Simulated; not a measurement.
# Os in [Xe] 4f14 5d6 6s2: an all-electron calculation

Wanted: eigenvalues, radial structure and energy terms of neutral osmium.

Method: Dirac Kohn-Sham, HCTH/407, spin-unpolarised, spherical densities, finite nucleus; open shells fill j = l - 1/2 first. Code: a radial shooting solver on a logarithmic mesh, Libxc functionals.

## Step 1: What is computed

- element: osmium (Z = 76)
- charge: 0
- electrons: 76
- configuration: [Xe] 4f14 5d6 6s2
- nuclear rms radius: 5.4126 fm

## Step 2: Self-consistent calculation

The run's settings:

```text
Z 76
configuration [Xe] 4f14 5d6 6s2
relativity Dirac
functional hcth_407
spin unpolarised
j_filling energy
nucleus finite rms 5.4126 fm
c 137.035999084
```

The run is started by

```sh
> python run_ks.py task.json out
```

The same process makes all the runs of this session.

What does the calculation give?

The runs gave:

| quantity | value |
| --- | --- |
| total energy | -17288.6935 hartree |
| exchange-correlation share of it | 2.03 % |
| −T/E | 1.1343 |
| highest occupied level | 5d5/2, -5.921 eV |
| most extended occupied level | 6s1/2, <r> = 3.01 bohr |
| radius at density 0.001 e/bohr³ | 4.60 bohr |
| maxima of the radial density | 4 |
| ionisation energy, NIST | 8.438 (exp.) eV |

**Reading.** 6 principal shells are occupied and 4 maxima appear in the radial density; where shells overlap, one shows as a shoulder or not at all. −T/E is 1.134: with relativity the kinetic term as defined here no longer equals −E. The top level binds by 5.921 eV, 70 % of the NIST ionisation energy of 8.438 eV; the potential of a semilocal functional falls off too fast, so its top eigenvalue is too shallow. Spin polarisation and multiplet splitting are left out.

**Sources of the measured values.**

From NIST: ionisation energy of Os 8.43823 eV.

Timing: the run behind this took 0.17 s of wall time on one thread of Arm Neoverse V2. The host was shared, so the time is rough.
